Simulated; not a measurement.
# CH3BF2 + SiH4: a complex and its separated parts

Aim: how far the complex at one end of a reaction step lies below its separated, relaxed parts, level by level.

The runs use an electronic-structure code, Gaussian basis; PBE0-D4/def2-TZVP structures, single points in def2-TZVPP, no counterpoise correction.

Levels: SPW92, PBE-D4, BLYP-D4, r2SCAN-D4, B97M-V, PBE0-D4, B3LYP-D4, r2SCAN0-D4, BHLYP-D4, CAM-B3LYP-D4, wB97X-V, wB97M-V, B2PLYP, PBE-QIDH, RPA on PBE, Hartree-Fock, MP2, CCSD, CCSD(T).

Cores are frozen in the correlated methods. B3LYP uses VWN-RPA correlation. B2PLYP carries no dispersion term here.

94 further runs of the same task are left out: 94 set aside as unsound or not needed. Runs told in other sessions of the task aren't counted.

## (1) Where the work starts

The complex: 12 atoms, charge 0, spin multiplicity 1.

Atoms are counted from 1 here; the program's logs count them from 0.

Bond lengths: B1–F3 1.324 Å, B1–F4 1.324 Å, B1–C6 1.554 Å, Si2–H5 1.487 Å, Si2–H7 1.484 Å, Si2–H8 1.483 Å, Si2–H9 1.484 Å, C6–H10 1.091 Å, C6–H11 1.096 Å, C6–H12 1.091 Å. Angles: F3–B1–F4 115.7°, F3–B1–C6 122.1°, F4–B1–C6 122.1°, H5–Si2–H7 108.8°, H5–Si2–H8 109.4°, H5–Si2–H9 108.8°, H7–Si2–H8 110.0°, H7–Si2–H9 109.7°, H8–Si2–H9 110.0°, B1–C6–H10 112.0°, B1–C6–H11 108.8°, B1–C6–H12 112.0°, H10–C6–H11 107.1°, H10–C6–H12 109.7°, H11–C6–H12 107.0°.

Coordinates:

```
B    -1.39264    0.47969   -0.03810
Si    1.95147   -0.82957   -1.14047
F    -1.79218   -0.65147   -0.59802
F    -1.06341    1.45080   -0.87545
H     1.23317   -0.41355    0.09362
C    -1.36221    0.67254    1.50402
H     2.35913   -2.24997   -1.00182
H     1.05461   -0.67086   -2.31033
H     3.15566    0.02251   -1.30421
H    -0.61467    1.40558    1.80938
H    -2.33717    1.05193    1.83175
H    -1.19185   -0.26763    2.02984
```

Its parts: CH3BF2 holds atoms 1, 3, 4, 6, 10, 11, 12; SiH4 holds atoms 2, 5, 7, 8, 9. Each part counts its atoms afresh in its own runs.

## (2) Relaxing CH3BF2 alone

File relax-a/in.yaml:

```yaml
crystal:
  periodic: [false, false, false]
  atoms:
    - {symbol: B, position_ang: [-1.392636, 0.479688, -0.038096]}
    - {symbol: F, position_ang: [-1.792178, -0.651468, -0.598021]}
    - {symbol: F, position_ang: [-1.063415, 1.450804, -0.875453]}
    - {symbol: C, position_ang: [-1.362213, 0.672544, 1.504018]}
    - {symbol: H, position_ang: [-0.614668, 1.405578, 1.809379]}
    - {symbol: H, position_ang: [-2.337174, 1.051927, 1.831746]}
    - {symbol: H, position_ang: [-1.191848, -0.267627, 2.029843]}
basis:
  gaussian: {orbitals: def2-TZVP}
hamiltonian: {xc: pbe0, dispersion: d4}
relax: {f_tol: 0.005, max_steps: 200}
```

Launch:

```console
dft run in.yaml --threads 8 --pin off --events-out ev --progress --plain --max-ram 19148MiB
```

What it wrote, cut to the lines that bear on the results:

```text
Functional definition: PBE0
  name "PBE0"
  cite "Adamo & Barone, J. Chem. Phys. 110, 6158 (1999) doi:10.1063/1.478522"
  cite "Perdew, Burke & Ernzerhof, Phys. Rev. Lett. 77, 3865 (1996) doi:10.1103/PhysRevLett.77.3865"
  parent pbe
[...]
793 factors; their error is unknown
[...]
mean field -7195.27284795 eV, -264.4214000312 hartree, gradient 7.2e-5 eV, S^2 0.000000; 0 other end points of the search recorded, 0 dependent functions left out
[...]
reference -7195.27287487 eV, -264.4214010202 hartree; 16, 16 occupied and 126, 126 virtual orbitals, 793 factors
[...]
Total energy: -7195.34036039 eV, -264.4238810674 hartree
Atom 0 at    -1.397077     0.481127    -0.038814 Å, force    -0.000165    -0.000138    -0.001287 eV/Å
Atom 1 at    -1.790152    -0.651630    -0.597809 Å, force    -0.000998    -0.002267     0.000718 eV/Å
Atom 2 at    -1.061707     1.449750    -0.875116 Å, force     0.000648     0.002510     0.000097 eV/Å
Atom 3 at    -1.361821     0.672363     1.503683 Å, force     0.003086    -0.001025     0.000278 eV/Å
Atom 4 at    -0.614884     1.406048     1.809007 Å, force    -0.000573     0.000040     0.000121 eV/Å
Atom 5 at    -2.336150     1.051726     1.832880 Å, force    -0.001525     0.000529    -0.000012 eV/Å
Atom 6 at    -1.192340    -0.267939     2.029585 Å, force    -0.000473     0.000350     0.000085 eV/Å
Dipole moment:     0.001126     0.045292     0.346596 e Å
```

It took 2.5 s on 8 threads of Intel Xeon 6975P-C, shared host.

The steps of the relaxation: (the energy doesn't fall at every step)

```csv
step,energy from step 1 (eV),largest force component (eV/Å)
1,0.0000,0.0923
2,0.0023,0.2694
3,-0.0003,0.0384
4,-0.0003,0.0231
5,-0.0003,0.0031
```

Close pairs (by a distance rule), those that changed most:

```csv
bond,before (Å),after (Å),change (Å)
B1–F2,1.324,1.323,-0.001
B1–F3,1.324,1.323,-0.001
B1–C4,1.554,1.555,+0.000
C4–H6,1.096,1.096,-0.000
C4–H7,1.091,1.091,+0.000
C4–H5,1.091,1.091,+0.000
```

## (3) Relaxing SiH4 alone

File relax-b/in.yaml:

```yaml
crystal:
  periodic: [false, false, false]
  atoms:
    - {symbol: Si, position_ang: [1.951466, -0.829573, -1.140467]}
    - {symbol: H, position_ang: [1.233175, -0.413554, 0.093618]}
    - {symbol: H, position_ang: [2.359126, -2.249971, -1.001824]}
    - {symbol: H, position_ang: [1.054605, -0.670862, -2.310332]}
    - {symbol: H, position_ang: [3.155659, 0.022514, -1.304212]}
basis:
  gaussian: {orbitals: def2-TZVP}
hamiltonian: {xc: pbe0, dispersion: d4}
relax: {f_tol: 0.005, max_steps: 200}
```

Launch:

```console
dft run in.yaml --threads 8 --pin off --events-out ev --progress --plain --max-ram 19148MiB
```

What it wrote, cut to the lines that bear on the results:

```text
[... 5 set-up lines as earlier in the session ...]
[...]
444 factors; their error is unknown
[...]
mean field -7939.08465156 eV, -291.7559796398 hartree, gradient 1.6e-5 eV, S^2 0.000000; 0 other end points of the search recorded, 0 dependent functions left out
[...]
Atom 1 at     1.227940    -0.411487     0.095464 Å, force     0.000025    -0.000002     0.000047 eV/Å
Atom 2 at     2.360433    -2.249879    -1.007434 Å, force     0.000062    -0.000263     0.000173 eV/Å
Atom 3 at     1.058670    -0.672128    -2.309098 Å, force    -0.000307     0.000080    -0.000213 eV/Å
Atom 4 at     3.156186     0.020332    -1.309529 Å, force     0.000224     0.000200     0.000111 eV/Å
Dipole moment:    -0.000004     0.000005     0.000025 e Å
```

Wall time 0.45 s (8 threads of Intel Xeon 6975P-C, shared host).

Relaxation path:

```csv
step,energy from step 1 (eV),largest force component (eV/Å)
1,0.0000,0.1508
2,-0.0007,0.0145
3,-0.0007,0.0003
```

Close pairs (by a distance rule), those that changed most:

```csv
bond,before (Å),after (Å),change (Å)
Si1–H2,1.487,1.485,-0.003
Si1–H4,1.483,1.485,+0.002
Si1–H3,1.484,1.485,+0.000
Si1–H5,1.484,1.485,+0.000
```

## (4) SPW92/def2-TZVPP

File parta/in.yaml:

```yaml
crystal:
  periodic: [false, false, false]
  atoms:
    - {symbol: B, position_ang: [-1.397077, 0.481127, -0.038814]}
    - {symbol: F, position_ang: [-1.790152, -0.651630, -0.597809]}
    - {symbol: F, position_ang: [-1.061707, 1.449750, -0.875116]}
    - {symbol: C, position_ang: [-1.361821, 0.672363, 1.503683]}
    - {symbol: H, position_ang: [-0.614884, 1.406048, 1.809007]}
    - {symbol: H, position_ang: [-2.336150, 1.051726, 1.832880]}
    - {symbol: H, position_ang: [-1.192340, -0.267939, 2.029585]}
basis:
  gaussian: {orbitals: def2-TZVPP}
hamiltonian: {xc: lda}
```

File partb/in.yaml:

```yaml
crystal:
  periodic: [false, false, false]
  atoms:
    - {symbol: Si, position_ang: [1.950802, -0.828284, -1.132619]}
    - {symbol: H, position_ang: [1.227940, -0.411487, 0.095464]}
    - {symbol: H, position_ang: [2.360433, -2.249879, -1.007434]}
    - {symbol: H, position_ang: [1.058670, -0.672128, -2.309098]}
    - {symbol: H, position_ang: [3.156186, 0.020332, -1.309529]}
basis:
  gaussian: {orbitals: def2-TZVPP}
hamiltonian: {xc: lda}
```

One command serves all of them, each in its own folder.

Launch:

```console
dft run in.yaml --threads 8 --pin off --events-out ev --progress --plain --max-ram 19148MiB
```

parta printed, cut to the lines that bear on the results:

```text
Functional definition: SPW92
  name "SPW92"
  cite "Dirac, Proc. Camb. Phil. Soc. 26, 376 (1930) doi:10.1017/S0305004100016108"
  cite "Slater, Phys. Rev. 81, 385 (1951) doi:10.1103/PhysRev.81.385"
  cite "Perdew & Wang, Phys. Rev. B 45, 13244 (1992) doi:10.1103/PhysRevB.45.13244"
[...]
838 factors; their error is unknown
[...]
mean field -7150.28471785 eV, -262.7681167441 hartree, gradient 5.0e-5 eV, S^2 0.000000; 0 other end points of the search recorded, 0 dependent functions left out
reference -7150.28475325 eV, -262.7681180447 hartree; 16, 16 occupied and 150, 150 virtual orbitals, 838 factors
Total energy: -7150.28475325 eV, -262.7681180447 hartree
```

Output in partb, cut to the lines that bear on the results:

```text
[... 5 set-up lines as earlier in the session ...]
[...]
524 factors; their error is unknown
[...]
mean field -7909.52603376 eV, -290.6697204712 hartree, gradient 2.1e-5 eV, S^2 0.000000; 0 other end points of the search recorded, 0 dependent functions left out
reference -7909.52606584 eV, -290.6697216505 hartree; 9, 9 occupied and 89, 89 virtual orbitals, 524 factors
Total energy: -7909.52606584 eV, -290.6697216505 hartree
```

Wall times: 0.3 s (parta), 0.15 s (partb) on 8 threads of Intel Xeon 6975P-C, shared host.

## (5) PBE-D4/def2-TZVPP

The same edit goes into each in.yaml of step 4 (parta, partb):

```diff
-hamiltonian: {xc: lda}
+hamiltonian: {xc: pbe, dispersion: d4}
```

The same command starts each run, in its folder.

Launch:

```console
dft run in.yaml --threads 8 --pin off --events-out ev --progress --plain --max-ram 19148MiB
```

parta printed, cut to the lines that bear on the results:

```text
Functional definition: PBE
  name "PBE"
[... 2 set-up lines as earlier in the session ...]
[...]
838 factors; their error is unknown
[...]
mean field -7194.90381175 eV, -264.4078382010 hartree, gradient 3.5e-5 eV, S^2 0.000000; 0 other end points of the search recorded, 0 dependent functions left out
reference -7194.90385057 eV, -264.4078396273 hartree; 16, 16 occupied and 150, 150 virtual orbitals, 838 factors
Total energy: -7194.98549614 eV, -264.4108400467 hartree
```

Log of partb, cut to the lines that bear on the results:

```text
[... 4 set-up lines as earlier in the session ...]
[...]
524 factors; their error is unknown
[...]
mean field -7938.15289899 eV, -291.7217383645 hartree, gradient 2.2e-5 eV, S^2 0.000000; 0 other end points of the search recorded, 0 dependent functions left out
reference -7938.15293329 eV, -291.7217396250 hartree; 9, 9 occupied and 89, 89 virtual orbitals, 524 factors
Total energy: -7938.19527419 eV, -291.7232956245 hartree
```

They took 0.35 s (parta), 0.15 s (partb) on 8 threads of Intel Xeon 6975P-C, shared host.

## (6) BLYP-D4/def2-TZVPP

Each input of step 5 (parta, partb) changes in the same lines:

```diff
-hamiltonian: {xc: pbe, dispersion: d4}
+hamiltonian: {xc: {name: BLYP}, dispersion: d4}
```

The same command starts each run, in its folder.

Launch:

```console
dft run in.yaml --threads 8 --pin off --events-out ev --progress --plain --max-ram 19148MiB
```

Output in parta, cut to the lines that bear on the results:

```text
Functional definition: BLYP
  name "BLYP"
  cite "Becke, Phys. Rev. A 38, 3098 (1988) doi:10.1103/PhysRevA.38.3098"
  cite "Lee, Yang & Parr, Phys. Rev. B 37, 785 (1988) doi:10.1103/PhysRevB.37.785"
[...]
838 factors; their error is unknown
[...]
mean field -7201.46401564 eV, -264.6489212470 hartree, gradient 3.6e-5 eV, S^2 0.000000; 0 other end points of the search recorded, 0 dependent functions left out
reference -7201.46432478 eV, -264.6489326077 hartree; 16, 16 occupied and 150, 150 virtual orbitals, 838 factors
Total energy: -7201.65262423 eV, -264.6558524849 hartree
```

Output in partb, cut to the lines that bear on the results:

```text
[... 4 set-up lines as earlier in the session ...]
[...]
524 factors; their error is unknown
[...]
mean field -7942.32373110 eV, -291.8750136176 hartree, gradient 1.8e-5 eV, S^2 0.000000; 0 other end points of the search recorded, 0 dependent functions left out
reference -7942.32401259 eV, -291.8750239622 hartree; 9, 9 occupied and 89, 89 virtual orbitals, 524 factors
Total energy: -7942.42242741 eV, -291.8786406399 hartree
```

Wall times: 0.4 s (parta), 0.2 s (partb) on 8 threads of Intel Xeon 6975P-C, shared host.

## (7) r2SCAN-D4/def2-TZVPP

The same edit goes into each in.yaml of step 6 (parta, partb):

```diff
-hamiltonian: {xc: {name: BLYP}, dispersion: d4}
+hamiltonian: {xc: r2scan, dispersion: d4}
```

One command serves all of them, each in its own folder.

Launch:

```console
dft run in.yaml --threads 8 --pin off --events-out ev --progress --plain --max-ram 19148MiB
```

parta printed, cut to the lines that bear on the results:

```text
Functional definition: r2SCAN
  name "r2SCAN"
  cite "Furness, Kaplan, Ning, Perdew & Sun, J. Phys. Chem. Lett. 11, 8208 (2020) doi:10.1021/acs.jpclett.0c02405"
  cite "Furness, Kaplan, Ning, Perdew & Sun, J. Phys. Chem. Lett. 11, 9248 (2020) doi:10.1021/acs.jpclett.0c03077"
  parent r2scan
[...]
838 factors; their error is unknown
[...]
mean field -7199.46018229 eV, -264.5752817299 hartree, gradient 9.0e-6 eV, S^2 0.000000; 0 other end points of the search recorded, 0 dependent functions left out
reference -7199.46019339 eV, -264.5752821378 hartree; 16, 16 occupied and 150, 150 virtual orbitals, 838 factors
Total energy: -7199.47967253 eV, -264.5759979830 hartree
```

partb printed, cut to the lines that bear on the results:

```text
[... 5 set-up lines as earlier in the session ...]
[...]
524 factors; their error is unknown
[...]
mean field -7941.75742010 eV, -291.8542020721 hartree, gradient 1.4e-5 eV, S^2 0.000000; 0 other end points of the search recorded, 0 dependent functions left out
reference -7941.75743070 eV, -291.8542024616 hartree; 9, 9 occupied and 89, 89 virtual orbitals, 524 factors
Total energy: -7941.76700006 eV, -291.8545541291 hartree
```

They took 0.7 s (parta), 0.35 s (partb) on 8 threads of Intel Xeon 6975P-C, shared host.

## (8) B97M-V/def2-TZVPP

The same edit goes into each in.yaml of step 7 (parta, partb):

```diff
-hamiltonian: {xc: r2scan, dispersion: d4}
+hamiltonian: {xc: {name: B97M-V}}
```

The same command starts each run, in its folder.

Launch:

```console
dft run in.yaml --threads 8 --pin off --events-out ev --progress --plain --max-ram 19148MiB
```

Log of parta, cut to the lines that bear on the results:

```text
Functional definition: B97M-V
  name "B97M-V"
  cite "Mardirossian & Head-Gordon, J. Chem. Phys. 142, 074111 (2015) doi:10.1063/1.4907719"
  cite "Becke, J. Chem. Phys. 107, 8554 (1997) doi:10.1063/1.475007"
  cite "Vydrov & Van Voorhis, J. Chem. Phys. 133, 244103 (2010) doi:10.1063/1.3521275"
  # Of w^i u^j: cxij and so on, Table III.
[...]
  gx(w, u) = cx00 + cx01*u + cx02*u^2 + (cx10 + cx11*u)*w
[...]
  gos(w, u) = cos00 + cos01*u + cos03*u^3 + cos10*w + cos32*w^3*u^2
[...]
      + integral(e_c_pw_mod_opposite_spin*gos(b97_w_opposite, b97_u_opposite)) + vv10(b, c)
838 factors; their error is unknown
[...]
mean field -7201.23854928 eV, -264.6406355113 hartree, gradient 2.6e-5 eV, S^2 0.000000; 0 other end points of the search recorded, 0 dependent functions left out
reference -7201.23860425 eV, -264.6406375314 hartree; 16, 16 occupied and 150, 150 virtual orbitals, 838 factors
Total energy: -7201.23860425 eV, -264.6406375314 hartree
```

Log of partb, cut to the lines that bear on the results:

```text
[... 5 set-up lines as earlier in the session ...]
  # Of w^i u^j: cxij and so on, Table III.
[...]
  gx(w, u) = cx00 + cx01*u + cx02*u^2 + (cx10 + cx11*u)*w
[...]
  gos(w, u) = cos00 + cos01*u + cos03*u^3 + cos10*w + cos32*w^3*u^2
[...]
      + integral(e_c_pw_mod_opposite_spin*gos(b97_w_opposite, b97_u_opposite)) + vv10(b, c)
524 factors; their error is unknown
[...]
mean field -7940.58580735 eV, -291.8111460976 hartree, gradient 3.7e-5 eV, S^2 0.000000; 0 other end points of the search recorded, 0 dependent functions left out
reference -7940.58585978 eV, -291.8111480245 hartree; 9, 9 occupied and 89, 89 virtual orbitals, 524 factors
Total energy: -7940.58585978 eV, -291.8111480245 hartree
```

Times: 1 s (parta), 0.45 s (partb) on 8 threads of Intel Xeon 6975P-C, shared host.

## (9) PBE0-D4/def2-TZVPP

The same edit goes into each in.yaml of step 8 (parta, partb):

```diff
-hamiltonian: {xc: {name: B97M-V}}
+hamiltonian: {xc: pbe0, dispersion: d4}
+output: {orbitals: {seedname: orbitals}}
```

The same command starts each run, in its folder.

Launch:

```console
dft run in.yaml --threads 8 --pin off --events-out ev --progress --plain --max-ram 19148MiB
```

parta printed, cut to the lines that bear on the results:

```text
[... 5 set-up lines as earlier in the session ...]
[...]
838 factors; their error is unknown
[...]
mean field -7195.30090226 eV, -264.4224310078 hartree, gradient 2.3e-5 eV, S^2 0.000000; 0 other end points of the search recorded, 0 dependent functions left out
reference -7195.30092969 eV, -264.4224320161 hartree; 16, 16 occupied and 150, 150 virtual orbitals, 838 factors
Total energy: -7195.36809202 eV, -264.4249001859 hartree
```

Output in partb, cut to the lines that bear on the results:

```text
[... 5 set-up lines as earlier in the session ...]
[...]
527 factors; their error is unknown
[...]
mean field -7939.10185171 eV, -291.7566117339 hartree, gradient 5.6e-5 eV, S^2 0.000000; 0 other end points of the search recorded, 0 dependent functions left out
reference -7939.10187761 eV, -291.7566126855 hartree; 9, 9 occupied and 89, 89 virtual orbitals, 527 factors
Total energy: -7939.13645901 eV, -291.7578835286 hartree
```

Wall times: 0.4 s (parta), 0.2 s (partb) on 8 threads of Intel Xeon 6975P-C, shared host.

## (10) B3LYP-D4/def2-TZVPP

The same edit goes into each in.yaml of step 9 (parta, partb):

```diff
-hamiltonian: {xc: pbe0, dispersion: d4}
-output: {orbitals: {seedname: orbitals}}
+hamiltonian: {xc: {name: B3LYP}, dispersion: d4}
```

Each run has its own folder and the same command.

Launch:

```console
dft run in.yaml --threads 8 --pin off --events-out ev --progress --plain --max-ram 19148MiB
```

Log of parta, cut to the lines that bear on the results:

```text
Functional definition: B3LYP
  name "B3LYP"
  cite "Stephens, Devlin, Chabalowski & Frisch, J. Phys. Chem. 98, 11623 (1994) doi:10.1021/j100096a001"
[... 2 set-up lines as earlier in the session ...]
  cite "Vosko, Wilk & Nusair, Can. J. Phys. 58, 1200 (1980) doi:10.1139/p80-159"
[...]
838 factors; their error is unknown
[...]
mean field -7203.08282822 eV, -264.7084115121 hartree, gradient 4.6e-5 eV, S^2 0.000000; 0 other end points of the search recorded, 0 dependent functions left out
reference -7203.08305345 eV, -264.7084197893 hartree; 16, 16 occupied and 150, 150 virtual orbitals, 838 factors
Total energy: -7203.21423794 eV, -264.7132407302 hartree
```

Log of partb, cut to the lines that bear on the results:

```text
[... 6 set-up lines as earlier in the session ...]
[...]
527 factors; their error is unknown
[...]
mean field -7943.47009439 eV, -291.9171416914 hartree, gradient 4.1e-5 eV, S^2 0.000000; 0 other end points of the search recorded, 0 dependent functions left out
reference -7943.47030505 eV, -291.9171494329 hartree; 9, 9 occupied and 89, 89 virtual orbitals, 527 factors
Total energy: -7943.53897065 eV, -291.9196728473 hartree
```

Times: 0.4 s (parta), 0.2 s (partb) on 8 threads of Intel Xeon 6975P-C, shared host.

## (11) r2SCAN0-D4/def2-TZVPP

Each input of step 10 (parta, partb) changes in the same lines:

```diff
-hamiltonian: {xc: {name: B3LYP}, dispersion: d4}
+hamiltonian: {xc: {name: r2SCAN0}, dispersion: d4}
```

One command serves all of them, each in its own folder.

Launch:

```console
dft run in.yaml --threads 8 --pin off --events-out ev --progress --plain --max-ram 19148MiB
```

Log of parta, cut to the lines that bear on the results:

```text
Functional definition: r2SCAN0
  name "r2SCAN0"
  cite "Bursch, Neugebauer, Ehlert & Grimme, J. Chem. Phys. 156, 134105 (2022) doi:10.1063/5.0086040"
[... 3 set-up lines as earlier in the session ...]
[...]
838 factors; their error is unknown
[...]
mean field -7198.65848018 eV, -264.5458197206 hartree, gradient 2.0e-5 eV, S^2 0.000000; 0 other end points of the search recorded, 0 dependent functions left out
reference -7198.65848866 eV, -264.5458200321 hartree; 16, 16 occupied and 150, 150 virtual orbitals, 838 factors
Total energy: -7198.68075412 eV, -264.5466382728 hartree
```

Output in partb, cut to the lines that bear on the results:

```text
[... 6 set-up lines as earlier in the session ...]
[...]
527 factors; their error is unknown
[...]
mean field -7941.68707475 eV, -291.8516169282 hartree, gradient 3.9e-6 eV, S^2 0.000000; 0 other end points of the search recorded, 0 dependent functions left out
reference -7941.68708321 eV, -291.8516172390 hartree; 9, 9 occupied and 89, 89 virtual orbitals, 527 factors
Total energy: -7941.69814684 eV, -291.8520238201 hartree
```

They took 0.7 s (parta), 0.3 s (partb) on 8 threads of Intel Xeon 6975P-C, shared host.

## (12) BHLYP-D4/def2-TZVPP

Each input of step 11 (parta, partb) changes in the same lines:

```diff
-hamiltonian: {xc: {name: r2SCAN0}, dispersion: d4}
+hamiltonian: {xc: {name: BHLYP}, dispersion: d4}
```

The same command starts each run, in its folder.

Launch:

```console
dft run in.yaml --threads 8 --pin off --events-out ev --progress --plain --max-ram 19148MiB
```

Log of parta, cut to the lines that bear on the results:

```text
Functional definition: BHLYP
  name "BHLYP"
  cite "Becke, J. Chem. Phys. 98, 1372 (1993) doi:10.1063/1.464304"
[... 2 set-up lines as earlier in the session ...]
[...]
957 factors; their error is unknown
[...]
mean field -7199.97253814 eV, -264.5941104601 hartree, gradient 8.0e-5 eV, S^2 0.000000; 0 other end points of the search recorded, 0 dependent functions left out
reference -7199.97268555 eV, -264.5941158773 hartree; 16, 16 occupied and 150, 150 virtual orbitals, 957 factors
Total energy: -7200.06111487 eV, -264.5973655949 hartree
```

Log of partb, cut to the lines that bear on the results:

```text
[... 5 set-up lines as earlier in the session ...]
[...]
546 factors; their error is unknown
[...]
mean field -7942.64001136 eV, -291.8866367028 hartree, gradient 4.8e-6 eV, S^2 0.000000; 0 other end points of the search recorded, 0 dependent functions left out
reference -7942.64015397 eV, -291.8866419435 hartree; 9, 9 occupied and 89, 89 virtual orbitals, 546 factors
Total energy: -7942.68773721 eV, -291.8883905953 hartree
```

Wall times: 0.45 s (parta), 0.2 s (partb) on 8 threads of Intel Xeon 6975P-C, shared host.

(Continued in part 2 of 2.)
